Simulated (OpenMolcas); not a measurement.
# Ta²⁺ among point charges: CASSCF and CASPT2 levels and susceptibility, part 2 of 2

Aim: the splitting of the states of Ta²⁺ in the field of 8 point charges, its lowest levels with spin-orbit coupling and its magnetic susceptibility.

OpenMolcas 26.06; ANO-RCC-VDZP, DKH2, active space 3 electrons in 5 orbitals (5d), orbitals: per spin and parity. Surroundings: 8 point charges of -1.2 e arranged as a cube (Oh), 2.04 Å from the ion. The steps go on from the part before.

## (6) CASPT2: IPEA 0.25, imaginary shift 0.1 (closed shells correlated: 4f 5s 5p)

a.inp reads:

```
>>> COPY JOB001 $Project.JobIph
&CASPT2
Multistate=10 1 2 3 4 5 6 7 8 9 10
NoMult
Frozen=14 9
IPEA=0.25
Imaginary=0.1
MaxIter=60
WThr=0.0 0.3 0.05
PrWF=0.5
NoMix
>>> COPY JOB002 $Project.JobIph
&CASPT2
Multistate=40 1 2 3 4 5 6 7 8 9 10 11 12 13 14 15 16 17 18 19 20 21 22
23 24 25 26 27 28 29 30 31 32 33 34 35 36 37 38 39 40
NoMult
Frozen=14 9
IPEA=0.25
Imaginary=0.1
MaxIter=60
WThr=0.0 0.3 0.05
PrWF=0.5
NoMix
```

Log:

```text
Orbital specifications:
      -----------------------

      Symmetry species                           1   2
                                                ag  au
      Frozen orbitals                           14   9
      Inactive orbitals                          1  10
      Active orbitals                            5   0
      Secondary orbitals                        16  13
      Deleted orbitals                           0   0
      Number of basis functions                 36  32
Type of calculation                        SS-CASPT2
      Fock operator                              state-specific
      IPEA shift                                 0.25
      Real shift                                 0.00
      Imaginary shift                            0.10
      The input orbitals will be transformed to quasi-canonical
Reference energy:      -15594.2436277456
      E2 (Non-variational):      -0.8707373275
      Shift correction:          -0.0001892542
      E2 (Variational):          -0.8709265817
      Total energy:          -15595.1145543273
      Residual norm:              0.0000000830
      Reference weight:           0.90850
      Contributions to the CASPT2 correlation energy
      Active & Virtual Only:         -0.0089945829
      One Inactive Excited:          -0.0978521286
      Two Inactive Excited:          -0.7638906161
Reference energy:      -15594.2436277456
      E2 (Non-variational):      -0.8707371996
      Shift correction:          -0.0001883593
      E2 (Variational):          -0.8709255589
      Total energy:          -15595.1145533045
      Residual norm:              0.0000000910
      Reference weight:           0.90851
      Contributions to the CASPT2 correlation energy
      Active & Virtual Only:         -0.0089933565
      One Inactive Excited:          -0.0978533288
      Two Inactive Excited:          -0.7638905144
::    CASPT2 Root  1     Total energy: -15595.11455433
::    CASPT2 Root  2     Total energy: -15595.11455330
::    CASPT2 Root  3     Total energy: -15595.11455333
::    CASPT2 Root  4     Total energy: -15595.04688947
::    CASPT2 Root  5     Total energy: -15595.04665953
::    CASPT2 Root  6     Total energy: -15595.04636104
::    CASPT2 Root  7     Total energy: -15595.01550252
::    CASPT2 Root  8     Total energy: -15595.01549657
::    CASPT2 Root  9     Total energy: -15595.01534542
::    CASPT2 Root 10     Total energy: -15594.97001126
Orbital specifications:
      -----------------------

      Symmetry species                           1   2
                                                ag  au
      Frozen orbitals                           14   9
      Inactive orbitals                          1  10
      Active orbitals                            5   0
      Secondary orbitals                        16  13
      Deleted orbitals                           0   0
      Number of basis functions                 36  32
Type of calculation                        SS-CASPT2
      Fock operator                              state-specific
      IPEA shift                                 0.25
      Real shift                                 0.00
      Imaginary shift                            0.10
      The input orbitals will be transformed to quasi-canonical
Reference energy:      -15594.2654627851
      E2 (Non-variational):      -0.8711607316
      Shift correction:          -0.0002113638
      E2 (Variational):          -0.8713720953
      Total energy:          -15595.1368348805
      Residual norm:              0.0000001322
      Reference weight:           0.90725
      Contributions to the CASPT2 correlation energy
      Active & Virtual Only:         -0.0132778676
      One Inactive Excited:          -0.0907686347
      Two Inactive Excited:          -0.7671142292
Reference energy:      -15594.2654627851
      E2 (Non-variational):      -0.8714619788
      Shift correction:          -0.0002599242
      E2 (Variational):          -0.8717219029
      Total energy:          -15595.1371846880
      Residual norm:              0.0000000605
      Reference weight:           0.90646
      Contributions to the CASPT2 correlation energy
      Active & Virtual Only:         -0.0135854818
      One Inactive Excited:          -0.0907624071
      Two Inactive Excited:          -0.7671140899
::    CASPT2 Root  1     Total energy: -15595.13683488
::    CASPT2 Root  2     Total energy: -15595.13718469
::    CASPT2 Root  3     Total energy: -15595.07074761
::    CASPT2 Root  4     Total energy: -15595.07074911
::    CASPT2 Root  5     Total energy: -15595.07058157
::    CASPT2 Root  6     Total energy: -15595.07104028
::    CASPT2 Root  7     Total energy: -15595.07112462
::    CASPT2 Root  8     Total energy: -15595.07104282
::    CASPT2 Root  9     Total energy: -15595.06318101
::    CASPT2 Root 10     Total energy: -15595.06315379
::    CASPT2 Root 11     Total energy: -15595.06313947
::    CASPT2 Root 12     Total energy: -15595.02333219
::    CASPT2 Root 13     Total energy: -15595.02331373
::    CASPT2 Root 14     Total energy: -15595.02331015
::    CASPT2 Root 15     Total energy: -15595.00657080
::    CASPT2 Root 16     Total energy: -15594.99481477
::    CASPT2 Root 17     Total energy: -15594.99497737
::    CASPT2 Root 18     Total energy: -15594.99453958
::    CASPT2 Root 19     Total energy: -15594.99143879
::    CASPT2 Root 20     Total energy: -15594.99170882
::    CASPT2 Root 21     Total energy: -15594.99276256
::    CASPT2 Root 22     Total energy: -15594.99203879
::    CASPT2 Root 23     Total energy: -15594.99200957
::    CASPT2 Root 24     Total energy: -15594.97578910
::    CASPT2 Root 25     Total energy: -15594.97602082
::    CASPT2 Root 26     Total energy: -15594.97606635
::    CASPT2 Root 27     Total energy: -15594.97440279
::    CASPT2 Root 28     Total energy: -15594.97535618
::    CASPT2 Root 29     Total energy: -15594.97554344
::    CASPT2 Root 30     Total energy: -15594.96236618
```

Time for this run: 7.4 s (1 thread, shared host).

SS-CASPT2: lowest energy less the reference's lowest, -0.8715 hartree; reference weights 0.884 to 0.910.

States without spin-orbit coupling:

```csv
state,degeneracy,E (cm-1),free-ion L (%)
2E,2,0,G (41)
4T1,3,4929,F (91)
2T2,3,14472,G (53)
2T1,3,14555,H (53)
2T1,3,16209,P (58)
4T2,3,19835,F (100)
2T2,3,24952,H (44)
4T1,3,26680,P (91)
2A1,1,28628,G (100)
2T1,3,31216,H (63)
2T2,3,31767,D (48)
2E,2,31920,H (51)
2T1,3,35347,F (54)
2T2,3,35535,F (41)
4A2,1,36652,F (100)
2A2,1,38330,F (100)
2E,2,42663,G (54)
2T1,3,48176,P (28)
2E,2,52586,D (87)
2T2,3,57530,D (68)
```

With spin-orbit coupling:

```tsv
E (cm-1)	Degeneracy	Label	2S+1	g
0	4	Γ8	2	
5030	2	Γ7	4	1.39 1.39 1.39
5720	4	Γ8	4	
6970	4	Γ8	4	
8270	2	Γ6	4	3.85 3.85 3.85
14590	4	Γ8	2	
14770	2	Γ7	2	0.94 0.94 0.94
14900	2	Γ6	2	0.25 0.25 0.25
16290	4	Γ8	2	
16380	2	Γ6	2	0.33 0.33 0.33
18100	4	Γ8	2	
21020	2	Γ7	4	2.98 2.98 2.98
21940	4	Γ8	4	
22090	4	Γ8	4	
22240	2	Γ6	4	2.10 2.10 2.10
25760	4	Γ8	2	
26420	2	Γ7	2	2.02 2.02 2.02
27130	2	Γ6	4	2.74 2.74 2.74
28220	4	Γ8	4	
29270	4	Γ8	4	
29850	2	Γ7	4	2.56 2.56 2.56
30370	2	Γ6	2	2.00 2.00 2.00
32240	4	Γ8	2	
32410	2	Γ6	2	1.98 1.98 1.98
```

Powder χT (cm³ K/mol): 0.27 at 2 K, 0.27 at 5 K, 0.27 at 10 K, 0.27 at 20 K, 0.28 at 50 K, 0.29 at 100 K, 0.30 at 150 K, 0.31 at 200 K, 0.32 at 250 K, 0.33 at 300 K.

A ligand-field fit to the states below 45000 cm-1 gives 10Dq = -16220 cm-1, B = 479 cm-1 and C = 2264 cm-1 (C/B = 4.73), with a deviation of 419 cm-1.

## (7) The methods side by side

A. CASSCF
B. SS-CASPT2, IPEA 0.25, imaginary shift 0.1 (closed shells correlated: 4f 5s 5p)

```csv
method,ground state,first state of that spin (cm-1),first gap with spin-orbit (cm-1),χT at 300 K
A,2E,2T1 14700,4907.7,0.34
B,2E,2T2 14470,5034.2,0.33
```

## (8) Results

What follows sums up all 2 parts.

| quantity | value |
| --- | --- |
| method | SS-CASPT2, IPEA 0.25, imaginary shift 0.1 (closed shells correlated: 4f 5s 5p) |
| spin-free ground state | 2E, 2-fold in its orbital part |
| first state of the same spin within the active space | 2T2 at 14500 cm⁻¹ |
| lowest level | 4-fold Γ8 |
| next level | 5034.2 cm⁻¹ |
| χT at 300 K | 0.33 cm³ K/mol |
| effective moment at 300 K | 1.63 μB |

Cost by method:

```csv
method,time of its own steps,time with the reference
A. CASSCF,9 s,9 s
"B. SS-CASPT2, IPEA 0.25, imaginary shift 0.1, +4f 5s 5p",7.4 s,16 s
```

Times are of one thread on a shared host.

In words: The spin-free ground state (2E) comes to 41 % from free-ion G terms and has less than the highest spin computed. χT at 300 K is 0.33, against 0.38 cm³ K/mol for the spin alone, so orbital moment lowers it. A ligand-field fit to the states below 45000 cm-1 gives 10Dq = -16220 cm-1, B = 479 cm-1 and C = 2264 cm-1 (C/B = 4.73), with a deviation of 419 cm-1. CASPT2 does not keep the components of a term degenerate, and the means are used. An orbital doublet at a regular site is open to a Jahn-Teller distortion, which this geometry leaves out. The field of point charges can differ much from that of real complexes. This is an electrostatic model: the charges have no orbitals.

Of two timed runs behind this, the shorter needed 7.4 s of wall time and the longer 9 s, on one thread (processor not recorded).
